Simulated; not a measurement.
# C₅H₁₄ClNO₂Zr: single points with varied inputs, part 2 of 2

Gaussian basis; the settings change from run to run. The steps go on from the part before.

**8. PBE-QIDH/cc-pVTZ-DK**

Set apart from the defaults: a point charge of 0.50 e beside it.

The input, in.yaml:

```yaml
crystal:
  periodic: [false, false, false]
  atoms:
    - {symbol: C, position_ang: [0.991311, -2.424182, -1.466482]}
    - {symbol: C, position_ang: [-0.279571, -1.931925, -0.807875]}
    - {symbol: N, position_ang: [-0.052545, -0.818913, 0.082113]}
    - {symbol: C, position_ang: [-1.202380, -0.454128, 0.891497]}
    - {symbol: C, position_ang: [-2.353778, 0.168997, 0.117629]}
    - {symbol: Zr, position_ang: [1.478991, 0.398401, 0.582975]}
    - {symbol: O, position_ang: [2.963978, 0.156525, -0.615871]}
    - {symbol: Cl, position_ang: [2.095678, -0.143074, 2.835098]}
    - {symbol: O, position_ang: [0.829435, 2.199265, 0.578643]}
    - {symbol: C, position_ang: [0.134070, 3.397195, 0.668450]}
    - {symbol: H, position_ang: [0.774031, -3.270756, -2.120873]}
    - {symbol: H, position_ang: [1.720200, -2.751320, -0.720427]}
    - {symbol: H, position_ang: [1.457504, -1.640718, -2.067600]}
    - {symbol: H, position_ang: [-1.006480, -1.664223, -1.588146]}
    - {symbol: H, position_ang: [-0.735830, -2.755249, -0.236042]}
    - {symbol: H, position_ang: [-1.553546, -1.334870, 1.449242]}
    - {symbol: H, position_ang: [-0.882686, 0.258775, 1.671108]}
    - {symbol: H, position_ang: [-2.775343, -0.532179, -0.605148]}
    - {symbol: H, position_ang: [-3.156035, 0.467129, 0.797107]}
    - {symbol: H, position_ang: [-2.013998, 1.053696, -0.426219]}
    - {symbol: H, position_ang: [3.739147, 0.427939, -1.099828]}
    - {symbol: H, position_ang: [-0.939006, 3.219441, 0.805955]}
    - {symbol: H, position_ang: [0.270660, 3.988522, -0.243196]}
    - {symbol: H, position_ang: [0.496205, 3.985651, 1.517902]}
basis:
  gaussian: {orbitals: cc-pVTZ-DK, point_charges: [{charge: 0.50, position_ang: [7.759, 0.418, -0.092]}]}
hamiltonian: {xc: {name: PBE-QIDH}}
output: {forces: true}
```

Launch:

```console
$ dft run in.yaml --threads 4 --pin off --events-out ev --progress --plain --max-ram 66560MiB --backend cuda --devices 0, --max-vram 37GiB
```

The log of the run:

```text
Functional definition: PBE-QIDH
  name "PBE-QIDH"
  cite "Brémond, Sancho-García, Pérez-Jiménez & Adamo, J. Chem. Phys. 141, 031101 (2014) doi:10.1063/1.4890314"
  cite "Perdew, Burke & Ernzerhof, Phys. Rev. Lett. 77, 3865 (1996) doi:10.1103/PhysRevLett.77.3865"
  parameter a = 3^(-1/3)
  parameter c = 1/3
  exchange = (1 - a)*pbe_x + a*exact_x
  correlation = (1 - c)*pbe_c + c*(mp2_os + mp2_ss)
3255 factors; integrals over basis functions are off by at most 1.1e-3 eV
mean field evaluation 1: about -121417.5846 eV, gradient 7.9e1 eV
mean field evaluation 2: about -121417.7886 eV, gradient 7.9e1 eV
mean field evaluation 4: about -121429.6325 eV, gradient 1.1e1 eV
mean field evaluation 8: about -121429.9042 eV, gradient 9.1e-1 eV
mean field evaluation 16: about -121429.9059 eV, gradient 1.2e-3 eV
mean field -121429.90592025 eV, -4462.4667344227 hartree, gradient 4.7e-6 eV, S^2 0.000000; 0 other end points of the search recorded, 0 dependent functions left out
27 core orbitals not correlated: weight in the atoms' cores, before any rotation towards them, 1.000 or more for the frozen orbitals, at most 0.000 for the correlated occupied ones
reference -121429.90594529 eV, -4462.4667353428 hartree; 35, 35 occupied and 485, 485 virtual orbitals, 3255 factors
second order -65.32079419 eV of doubles, -0.00000000 eV of singles
the calculation of the forces begins
Total energy: -121451.67954335 eV, -4463.2669003129 hartree
Relativity: scalar
Atom 0 at     0.991311    -2.424182    -1.466482 Å, force     0.086914    -0.003919    -0.026148 eV/Å
Atom 1 at    -0.279571    -1.931925    -0.807875 Å, force    -0.188653    -0.140737    -0.071648 eV/Å
Atom 2 at    -0.052545    -0.818913     0.082113 Å, force     0.261563     0.128668     0.004667 eV/Å
Atom 3 at    -1.202380    -0.454128     0.891497 Å, force    -0.110923    -0.006855     0.166059 eV/Å
Atom 4 at    -2.353778     0.168997     0.117629 Å, force    -0.036518     0.022034    -0.062600 eV/Å
Atom 5 at     1.478991     0.398401     0.582975 Å, force    -0.569315     0.123527     0.011803 eV/Å
Atom 6 at     2.963978     0.156525    -0.615871 Å, force     0.405607     0.065825    -0.087470 eV/Å
Atom 7 at     2.095678    -0.143074     2.835098 Å, force     0.053207     0.021950    -0.081610 eV/Å
Atom 8 at     0.829435     2.199265     0.578643 Å, force     0.167602    -0.346499     0.004613 eV/Å
Atom 9 at     0.134070     3.397195     0.668450 Å, force    -0.152084     0.276128     0.017052 eV/Å
Atom 10 at     0.774031    -3.270756    -2.120873 Å, force     0.030433     0.147509     0.114864 eV/Å
Atom 11 at     1.720200    -2.751320    -0.720427 Å, force    -0.135461     0.046430    -0.102166 eV/Å
Atom 12 at     1.457504    -1.640718    -2.067600 Å, force    -0.097927    -0.118350     0.093211 eV/Å
Atom 13 at    -1.006480    -1.664223    -1.588146 Å, force     0.149223    -0.033897     0.153723 eV/Å
Atom 14 at    -0.735830    -2.755249    -0.236042 Å, force     0.097537     0.162893    -0.095800 eV/Å
Atom 15 at    -1.553546    -1.334870     1.449242 Å, force     0.079492     0.151170    -0.117075 eV/Å
Atom 16 at    -0.882686     0.258775     1.671108 Å, force    -0.022912    -0.083444    -0.126108 eV/Å
Atom 17 at    -2.775343    -0.532179    -0.605148 Å, force     0.080492     0.111763     0.129334 eV/Å
Atom 18 at    -3.156035     0.467129     0.797107 Å, force     0.145541    -0.058165    -0.107222 eV/Å
Atom 19 at    -2.013998     1.053696    -0.426219 Å, force    -0.046463    -0.146446     0.094092 eV/Å
Atom 20 at     3.739147     0.427939    -1.099828 Å, force    -0.348828    -0.049840     0.071233 eV/Å
Atom 21 at    -0.939006     3.219441     0.805955 Å, force     0.234072     0.014410    -0.031013 eV/Å
Atom 22 at     0.270660     3.988522    -0.243196 Å, force    -0.023027    -0.135852     0.182147 eV/Å
Atom 23 at     0.496205     3.985651     1.517902 Å, force    -0.067018    -0.134942    -0.169967 eV/Å
Dipole moment:    -0.512832     0.233152    -0.621555 e Å
```

Run time: 32 s. Hardware: 1 × H100 (card shared with other runs) with 4 threads, shared host; peak host memory 4.9 GiB.

Largest force 0.583 eV/Å, dipole 4.03 D.

**9. r2SCAN/def2-mTZVPP**

Set apart from the defaults: charge +1, multiplicity 2, restricted open-shell orbitals, D4 dispersion.

Changes to in.yaml since step 8:

```diff
@@ -28,4 +28,6 @@
 basis:
-  gaussian: {orbitals: cc-pVTZ-DK, point_charges: [{charge: 0.50, position_ang: [7.759, 0.418, -0.092]}]}
-hamiltonian: {xc: {name: PBE-QIDH}}
+  gaussian: {orbitals: def2-mTZVPP}
+total_charge: 1
+magnetization: {spin_polarized: false, initial_magnetization: 1}
+hamiltonian: {xc: {name: r2SCAN}, dispersion: d4}
 output: {forces: true}
```

Launch:

```console
$ dft run in.yaml --threads 4 --pin off --events-out ev --progress --plain --max-ram 66560MiB --backend cpu
```

The log of the run:

```text
Functional definition: r2SCAN
  name "r2SCAN"
  cite "Furness, Kaplan, Ning, Perdew & Sun, J. Phys. Chem. Lett. 11, 8208 (2020) doi:10.1021/acs.jpclett.0c02405"
  cite "Furness, Kaplan, Ning, Perdew & Sun, J. Phys. Chem. Lett. 11, 9248 (2020) doi:10.1021/acs.jpclett.0c03077"
  parent r2scan
  parameter k0 = 0.174
  parameter k1 = 0.065
  parameter a1 = 4.9479
  exchange = r2scan_x(k0 = k0, k1 = k1, a1 = a1)
  correlation = r2scan_c
2771 factors; their error is unknown
mean field evaluation 1: about -24750.8057 eV, gradient 1.4e2 eV
mean field evaluation 2: about -24345.1583 eV, gradient 3.9e2 eV
mean field evaluation 4: about -24774.5598 eV, gradient 9.7e1 eV
mean field evaluation 8: about -24797.1250 eV, gradient 6.2e0 eV
mean field evaluation 16: about -24797.2386 eV, gradient 1.4e-1 eV
mean field evaluation 32: about -24488.1149 eV, gradient 2.5e2 eV
mean field evaluation 64: about -24731.4855 eV, gradient 1.3e2 eV
mean field -24797.18119215 eV, -911.2796006783 hartree, gradient 6.5e-5 eV, S^2 0.750000; 5 other end points of the search recorded, 0 dependent functions left out
the calculation of the forces begins
reference -24797.18121728 eV, -911.2796016018 hartree; 48, 47 occupied and 249, 250 virtual orbitals, 2771 factors
Total energy: -24797.36346674 eV, -911.2862991461 hartree
Atom 0 at     0.991311    -2.424182    -1.466482 Å, force     0.272591     0.075685    -0.081430 eV/Å
Atom 1 at    -0.279571    -1.931925    -0.807875 Å, force     0.646550    -0.503518    -0.099020 eV/Å
Atom 2 at    -0.052545    -0.818913     0.082113 Å, force    -3.077378    -1.847154    -1.034660 eV/Å
Atom 3 at    -1.202380    -0.454128     0.891497 Å, force    -0.027487     0.074481     1.004501 eV/Å
Atom 4 at    -2.353778     0.168997     0.117629 Å, force    -0.228943     0.140083    -0.612719 eV/Å
Atom 5 at     1.478991     0.398401     0.582975 Å, force     3.380599     2.172164     1.212650 eV/Å
Atom 6 at     2.963978     0.156525    -0.615871 Å, force    -0.700765    -0.209366     0.344097 eV/Å
Atom 7 at     2.095678    -0.143074     2.835098 Å, force    -0.223833    -0.030922    -0.458695 eV/Å
Atom 8 at     0.829435     2.199265     0.578643 Å, force    -0.104977    -1.009255    -0.267797 eV/Å
Atom 9 at     0.134070     3.397195     0.668450 Å, force    -0.232464     0.922535     0.002044 eV/Å
Atom 10 at     0.774031    -3.270756    -2.120873 Å, force    -0.031515     0.028875     0.044439 eV/Å
Atom 11 at     1.720200    -2.751320    -0.720427 Å, force    -0.001244    -0.062717    -0.003083 eV/Å
Atom 12 at     1.457504    -1.640718    -2.067600 Å, force     0.001430    -0.019633    -0.062479 eV/Å
Atom 13 at    -1.006480    -1.664223    -1.588146 Å, force    -0.187535     0.258103     0.137893 eV/Å
Atom 14 at    -0.735830    -2.755249    -0.236042 Å, force    -0.208232     0.165107     0.082665 eV/Å
Atom 15 at    -1.553546    -1.334870     1.449242 Å, force     0.075798    -0.095585    -0.169154 eV/Å
Atom 16 at    -0.882686     0.258775     1.671108 Å, force     0.082096     0.033272    -0.075775 eV/Å
Atom 17 at    -2.775343    -0.532179    -0.605148 Å, force    -0.001570    -0.029564     0.031663 eV/Å
Atom 18 at    -3.156035     0.467129     0.797107 Å, force     0.165665    -0.054676     0.099077 eV/Å
Atom 19 at    -2.013998     1.053696    -0.426219 Å, force    -0.015382     0.032118     0.009421 eV/Å
Atom 20 at     3.739147     0.427939    -1.099828 Å, force     0.335705     0.184239    -0.185572 eV/Å
Atom 21 at    -0.939006     3.219441     0.805955 Å, force     0.031752    -0.092695     0.050777 eV/Å
Atom 22 at     0.270660     3.988522    -0.243196 Å, force     0.039070    -0.065604     0.011037 eV/Å
Atom 23 at     0.496205     3.985651     1.517902 Å, force     0.010067    -0.065972     0.020119 eV/Å
Dipole moment:    -0.961604    -0.175893    -0.812936 e Å
```

It took 1.8 min on 4 threads, shared host.

Largest force 4.197 eV/Å.

**10. All runs side by side**

| level | charge | multiplicity | geometry | functions | energy (eV) | time |
| --- | --- | --- | --- | --- | --- | --- |
| PBE0/def2-TZVP | 0 | 1 | relaxed | 409 | -24794.899 | 16 s |
| SVWN5/x2c-TZVPPall | 0 | 1 | relaxed | 565 | -121241.593 | 48 s |
| PBE-QIDH/def2-SVPD | 1 | 2 | relaxed | 339 | -24762.171 | 83 s |
| PBE0/def2-mTZVP | 0 | 1 | relaxed | 259 | -24793.980 | 15 s |
| r2SCANh/def2-TZVP | 0 | 3 | relaxed | 409 | -24800.291 | 41 s |
| rPW86-PBE/def2-TZVP | 0 | 1 | relaxed | 409 | -24848.475 | 13 s |
| PBE-QIDH/cc-pVTZ-DK | 0 | 1 | relaxed, point charge | 547 | -121451.680 | 32 s |
| r2SCAN/def2-mTZVPP | 1 | 2 | relaxed | 297 | -24797.363 | 1.8 min |

**11. Results**

The summary covers parts 1 to 2.

| quantity | value |
| --- | --- |
| runs | 8 |
| quickest | rPW86-PBE/def2-TZVP, 13 s |
| slowest | r2SCAN/def2-mTZVPP, 1.8 min |
| spread of total energies, same state and geometry | 96447.6 eV |
| dipole, same state and geometry | 3.50 to 3.55 D |

What this shows: Run time spans a factor of 8, from rPW86-PBE/def2-TZVP to r2SCAN/def2-mTZVPP. The jobs differ in tasks and options as well as level. Total energies at one charge and spin differ by 96448 eV between levels, so only differences within one level mean anything. Some of these runs are scalar-relativistic and others not, which shifts the totals of all-electron atoms past neon by eV; core potentials, where a basis has them, take the core out of the total altogether. At the PBE0-D4/def2-TZVP geometry and in the same state, runs without warnings or point charges leave forces up to 0.59 eV/Å (rPW86-PBE/def2-TZVP).

Hardware used for the timed runs behind this: 4 threads (processor not recorded), plus one NVIDIA H100 GPU for 6 of the runs. Some GPUs were shared, and the program was a development build.
